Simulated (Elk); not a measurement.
**LiH under changes of volume**

One of the cells (8.449 Å³/atom); the others are scaled copies at fixed shape and fractional positions:

```
Li H
1.0
     0.00000    2.03675    2.03675
     2.03675    0.00000    2.03675
     2.03675    2.03675    0.00000
Li H
1 1
Direct
  0.00000 0.00000 0.00000
  0.50000 0.50000 0.50000
```

* Program: Elk 11.2.3 (patched build)
* Functional: LDA
* Potentials or basis: APW+lo converged
* rgkmax: 10
* k mesh: 11 × 11 × 11
* Occupations: fermi-dirac, width 0.05 eV
* Spin: no spin polarisation

```csv
volume (Å³/atom),energy over the lowest point (meV/atom),gap on the mesh (eV)
7.942,0.00,2.81
8.111,?,?
8.280,6.13,2.84
8.449,10.14,2.85
8.618,14.70,2.86
8.787,19.76,2.87
8.956,25.28,2.88
```

**Question.** What does the run at 8.111 Å³/atom give?

**Answer.** Energy over the lowest point 2.73 meV/atom; gap on the mesh 2.82 eV.

Worked out: A Birch-Murnaghan fit of order 3 (a polynomial in V^(-2/3)) to the other rows has no minimum within the range. It gives 2.73 meV/atom at 8.111 Å³/atom, against the run's 2.73. 

Energies are extrapolated to zero smearing.

Caveats: an odd mesh through Γ misses points on the zone boundary, where band edges often lie.

Timing: 7 timed runs behind this (LDA equation of state; inputs of 2 atoms) needed 46 to 56 s of wall time each (median 50 s), on 2 threads of Arm Neoverse V2. Launch command: `OMP_NUM_THREADS=2 elk`. The hosts were shared, so the times are rough.
